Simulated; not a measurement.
# LiRh (P-6m2): notebook

One crystal, LiRh, is run at these levels: PBEsol; tasks: relaxation of cell and atoms.

Everything below comes from runs of the program. Logs are shortened: lines on timing, memory, paths and dates and some standing lists are left out, and cuts for length are marked.

## Step 1: The structure

Symmetry: P-6m2, No. 187, hexagonal system. Conventional cell: a = 2.652 Å, b = 2.652 Å, c = 4.327 Å, α = 90.00°, β = 90.00°, γ = 120.00°. Around Rh (site symmetry -6m2) lie 6 Li at 2.65 Å and 6 Rh at 2.65 Å. Li (site symmetry -6m2) has 6 Rh at 2.65 Å and 6 Li at 2.65 Å as nearest neighbours.

The cell comes from a database or a generator and needn't be the stable form of this composition.

## Step 2: Relaxation of cell and atoms, PBEsol

The input, input.yaml:

```yaml
crystal:
  lattice:
    - [2.6523004602, 0.0, 0.0]
    - [-1.3261502301, 2.296959577, 0.0]
    - [0.0, 0.0, 4.32660441]
  atoms:
    - { symbol: Rh, position: [0.6666666667, 0.3333333333, 0.0] }
    - { symbol: Li, position: [0.0, 0.0, 0.5] }
hamiltonian:
  xc: pbesol
  pseudopotentials: { kind: paw }
kpoints:
  mp_grid: { grid: [11, 11, 6] }
scf:
  occupations: { method: fermi_dirac, width: 0.05 }
output:
  forces: true
  stress: true
  eigenvalues: true
relax:
  f_tol: 0.01
  max_steps: 40
  cell: { stress_tol: 0.05 }
```

Potentials or basis: built-in PAW.

Launch:

```
$ dft run input.yaml --threads 2 --pin off --max-ram 5632MiB --backend cpu --events-out ev --progress --plain --runs-dir out
```

Output:

```text
Warning: RAYON_NUM_THREADS=2 ignored (pool sized by the plan → 2); use --threads N
Engine: dft, x86_64-unknown-linux-gnu
Pseudopotentials: kind: paw
Pseudopotential: Rh, paw, valence charge 17, recommended cutoff 420 eV (normal), Rh.paw
Pseudopotential: Li, paw, valence charge 3, recommended cutoff 420 eV (normal), Li.paw
Functional definition: PBEsol
  exchange = pbesol_x
  correlation = pbesol_c
Crystal: 2 atoms, lattice volume = 26.359 Å³
Basis set: ecut = 420 eV, 537 PW (Γ), exchange–correlation on 36×36×60 points (8 copies of the dense FFT grid, shifted against one another)
Bands: 14, of which v1, the nominal top of the filled ones, is band 10 counted from 1 (9 counted from 0)
Symmetry: 12 space group operations
Space group: P-6m2 (ITA 187), of the structure as read, at distance tolerance 3.0e-5 Å
k-points: 64 of 726 (time reversal used)
Non-local potential: Rh, projectors of the file, l = 0: 3, l = 1: 2, l = 2: 2, l = 3: 1
Non-local potential: Li, projectors of the file, l = 0: 3, l = 1: 2, l = 2: 1
PAW form: soft (Blöchl's): semilocal exchange-correlation on the pseudo side does not see the compensation charge
PAW frozen core: Rh, regenerated for the run's functional, and the local potential with it (the file was generated under x = pbe(κ = 0.804, μ = 0.2195149727645171), c = pbe(β = 0.06672455060314922))
PAW one-centre angular grid: Rh, 590 points (default); XC on 64 Gauss nodes
PAW one-centre angular grid: Li, 110 points (default); XC on 64 Gauss nodes
Initial density: superposition of atomic densities (neutral atoms: chi_scale 0, normalization atom), corrected by the library's trained network
Initial wavefunctions: pseudopotential atomic-orbital guess
Functional: x = pbesol(κ = 0.804, μ = 0.12345679012345678), c = pbesol(β = 0.046)
SCF iter   1: F=—  HF=-6542.005705 eV  |F-HF|=—  |Δ(HF+E_count)|=         —  Δρ=1.23e-2  dr2=1.56e-2  ethr=1.77e-3  ⟨swp⟩=5.3  Hψ=4408  notcnv=0
preconditioner: auto → none  [insulator: Δε(μ)=0.148 eV  Ē_g=8.719 eV  σ=0.050 eV  W_gap=0.56  n_scr=2 (ndim 8)  ℏωp=22.9 eV  f_vac=0.000  D(μ)=1.50/eV (n_scr^D=22)  ε∞_Penn≈7.9]
SCF iter   2: F=—  HF=-6542.000054 eV  |F-HF|=—  |Δ(HF+E_count)|=   5.65e-3  Δρ=3.43e-3  dr2=1.80e-3  ethr=7.81e-5  ⟨swp⟩=3.0  Hψ=2178  notcnv=0  defer=2
SCF iter   3: F=—  HF=-6541.999567 eV  |F-HF|=—  |Δ(HF+E_count)|=   4.86e-4  Δρ=8.66e-4  dr2=1.16e-4  ethr=8.98e-6  ⟨swp⟩=1.5  Hψ=1093  notcnv=0  defer=2
SCF iter   4: F=—  HF=-6541.999531 eV  |F-HF|=—  |Δ(HF+E_count)|=   3.61e-5  Δρ=1.81e-4  dr2=6.17e-6  ethr=5.81e-7  ⟨swp⟩=1.7  Hψ=1069  notcnv=0  defer=2
SCF iter   5: F=—  HF=-6541.999531 eV  |F-HF|=—  |Δ(HF+E_count)|=   4.17e-7  Δρ=1.97e-5  dr2=3.65e-8  ethr=3.08e-8  ⟨swp⟩=2.1  Hψ=1214  notcnv=0  defer=2
SCF iter   6: F=-6541.999531 eV  HF=-6541.999531 eV  |F-HF|=8.33e-10  |Δ(HF+E_count)|=   7.63e-9  Δρ=3.17e-6  dr2=1.36e-9  ethr=1.82e-10  ⟨swp⟩=2.7  Hψ=3269  notcnv=0
SCF 1 converged in 6 iterations: F = -6541.999531 eV  dr2 = 1.36e-9
[... 49 lines left out ...]
SCF iter   4: F=-6542.005571 eV  HF=-6542.005571 eV  |F-HF|=1.55e-11  |Δ(HF+E_count)|=  5.51e-10  Δρ=5.93e-7  dr2=1.61e-11  ethr=1.63e-12  ⟨swp⟩=2.6  Hψ=1482  notcnv=0
iter 5 did not close the SCF: its close was put off for the readings that it lacked (scf_convergence_deferred on its scf_iter line)
SCF iter   5: F=-6542.005571 eV  HF=-6542.005571 eV  |F-HF|=1.82e-12  |Δ(HF+E_count)|=  1.82e-11  Δρ=7.17e-8  dr2=1.49e-12  ethr=1.00e-12  ⟨swp⟩=1.0  Hψ=896  notcnv=0
SCF iter   6: F=-6542.005571 eV  HF=-6542.005571 eV  |F-HF|=9.09e-13  |Δ(HF+E_count)|=  9.09e-13  Δρ=1.85e-8  dr2=1.05e-13  ethr=1.00e-12  ⟨swp⟩=3.0  Hψ=3326  notcnv=0
SCF 5 converged in 6 iterations: F = -6542.005571 eV  dr2 = 1.05e-13
relax step   5: F+E_penalty+E_count = -6542.00557129 eV  Δ(F+E_penalty+E_count) = +1.558e-4 eV  max|allowed force component| = 7.228e-18 eV/Å  Δτ_max = 0.0000 Å  P = +0.001 GPa  Ω = 25.847 Å³  stress off target by 1.49e-3 GPa  SCF on the basis re-selected at this cell (its energy is not comparable with the rows above)  (6 SCF iters)
basis re-selected at this cell: Δ(F+E_penalty+E_count) = +1.558e-4 eV, ΔP = +0.003 GPa vs the last step (what re-selecting the basis moved, of the pressure what is left beyond the Pulay correction that the steps carried, after the strain that the cell walked since its last selection, with what the two solves' SCF thresholds leave and, on support functions, any second-order correction that the steps lacked; it is no measure of the basis error at this ecutwfc). This SCF's stress stands 1.49e-3 GPa from its target on what of the cell is left free (relax.cell.stress_tol is 5.00e-2 GPa) and its largest allowed force component is 7.23e-18 eV/Å (relax.f_tol is 1.00e-2 eV/Å): within both
SCF converged after 6 iterations
Free energy (F): -6542.005571 eV
Harris-Foulkes:  -6542.005571 eV  (|F-HF|=9.09e-13)
Internal energy: -6541.991728 eV  (E = F + TS)
E sigma→0 (E₀):  -6541.998650 eV
Entropy (-TS):   -0.013843 eV (-6.922 meV/atom)
Fermi energy:    12.529083 eV
--- Per-component energies (eV) ---
  E_band       = -291.209761
  E_kinetic    = 596.496386
  E_local      = -2543.418485  (includes V_loc(G=0)·N_el)
  E_nonlocal   = 324.738519
  E_hartree    = 953.514463
  E_xc         = -231.244131
  E_vxc        = -291.760674  (∫ρ·V_xc dr)
  E_paw        = -3544.039915  (= ΣΔE_a)
  E_vpaw       = -284.295276  (= ΣTr[D̂ρ^β])
  E_aug_tail   = 0.000862  (compensation charges beyond the density's cutoff)
  E_ewald      = -2098.315627
  E_core_change = 0.276200  (= ΣΔE_core)
  E_smearing   = -0.013843  (= −TS)
  E_closure    = 0.000000  (closes the sum)
  Σ components = -6542.005571   (vs F -6542.005571, Δ=0.00e0)
--- Forces (eV/Å), atoms counted from 1 ---
  atom   1  Rh     0.00000000    -0.00000000     0.00000000
  atom   2  Li     0.00000000     0.00000000     0.00000000
  max |Σ_I F_I| component: 1.33e-17 eV/Å
--- Stress (GPa, compression-positive) ---
        0.001488       0.000000       0.000000
       -0.000000       0.001488       0.000000
        0.000000       0.000000       0.000544
  P = ⅓ Tr σ = 0.0012 GPa (0.012 kbar)
--- Band table (eV; the first three rows and the last of 64) ---
  k-point 0: bands = ["-65.3783", "-33.1106", "-32.9939", "-32.9939", "-31.9308", "6.5625", "8.8911", "10.4944", "10.4944", "12.9050", "12.9050", "13.2792", "20.2761", "30.1296"]
  k-point 1: bands = ["-65.3783", "-33.1155", "-32.9939", "-32.9939", "-31.9256", "6.6255", "9.0209", "10.4963", "10.4963", "12.6847", "12.8969", "12.8969", "21.1533", "30.0292"]
  k-point 2: bands = ["-65.3783", "-33.1251", "-32.9939", "-32.9939", "-31.9152", "6.7497", "9.4534", "10.5002", "10.5002", "11.4933", "12.8808", "12.8808", "23.1332", "29.1557"]
  k-point 63: bands = ["-65.2645", "-33.5542", "-33.4173", "-32.9972", "-31.8541", "9.5276", "9.5864", "10.3798", "10.7625", "11.9713", "16.0568", "18.9963", "19.5493", "21.3076"]
--- Relaxed structure (4 steps of the walk, 4 accepted, 1 SCFs on fresh bases) ---
  F+E_penalty+E_count = -6542.00557129 eV   max|allowed force component| = 7.228e-18 eV/Å   (the final SCF, on the basis selected at the relaxed cell)
  cell:  # Å, volume = 25.8470 Å³
    - [2.6276789090292203, -1.8308418987404238e-33, 0.0]
    - [-1.3138394545146101, 2.2756366882078836, 0.0]
    - [0.0, 0.0, 4.3225014957771215]
  atoms:
    - { symbol: Rh, position: [0.6666666666666665, 0.3333333333333333, 0.0] }
    - { symbol: Li, position: [-2.7755575615628914e-17, -1.117958982921621e-33, 0.49999999999999994] }
```

It took 7.2 s on 2 threads of AMD EPYC 7R43 (Zen 3), shared host; peak memory 0.36 GiB.

Results:

```
Free energy                            : -6542.0056 eV
Relaxed volume                         : 12.92 Å³/atom
Relaxed cell                           : a = 2.628 Å, b = 2.628 Å, c = 4.323 Å, α = 90.00°, β = 90.00°, γ = 120.00°
Space group after relaxing (to 0.05 Å) : P-6m2 (No. 187)
Energy gained by relaxing              : 3.0 meV/atom
Ionic steps                            : 5
Pressure after relaxing                : 0.0 GPa
Band gap on the k mesh                 : none (metal or under the smearing width)
```

Step by step:
| step | energy change (eV) | largest force (eV/Å) | volume (Å³) |
| --- | --- | --- | --- |
| 1 | 0.0000 | 0.0000 | 26.36 |
| 2 | -0.0047 | 0.0000 | 25.63 |
| 3 | -0.0062 | 0.0000 | 25.86 |
| 4 | -0.0062 | 0.0000 | 25.85 |
| 5 | -0.0060 | 0.0000 | 25.85 |

Final structure:
```yaml
crystal:
  lattice:
    - [2.62768, 0.00000, 0.00000]
    - [-1.31384, 2.27564, 0.00000]
    - [0.00000, 0.00000, 4.32250]
  atoms:
    - { symbol: Rh, position: [0.66667, 0.33333, 0.00000] }
    - { symbol: Li, position: [0.00000, 0.00000, 0.50000] }
```

Levels at points of the mesh, in eV from the Fermi level:
| k point | band 6 | band 7 | band 8 | band 9 | band 10 | band 11 | band 12 | band 13 | band 14 |
| --- | --- | --- | --- | --- | --- | --- | --- | --- | --- |
| (0.00, 0.00, 0.00) | -5.97 | -3.64 | -2.03 | -2.03 | 0.38 | 0.38 | 0.75 | 7.75 | 17.60 |
| (0.00, 0.00, -0.50) | -5.72 | -2.47 | -2.03 | -2.03 | -1.97 | 0.34 | 0.34 | 12.18 | 15.04 |

Caveat: the plane-wave basis is chosen anew once the cell has moved, so the energies of steps on either side of that aren't comparable; the PAW data sets come from PBE, with cores solved anew for the run's functional, which leaves a small shift of forces and pressure.

[end of part 1 of 2]
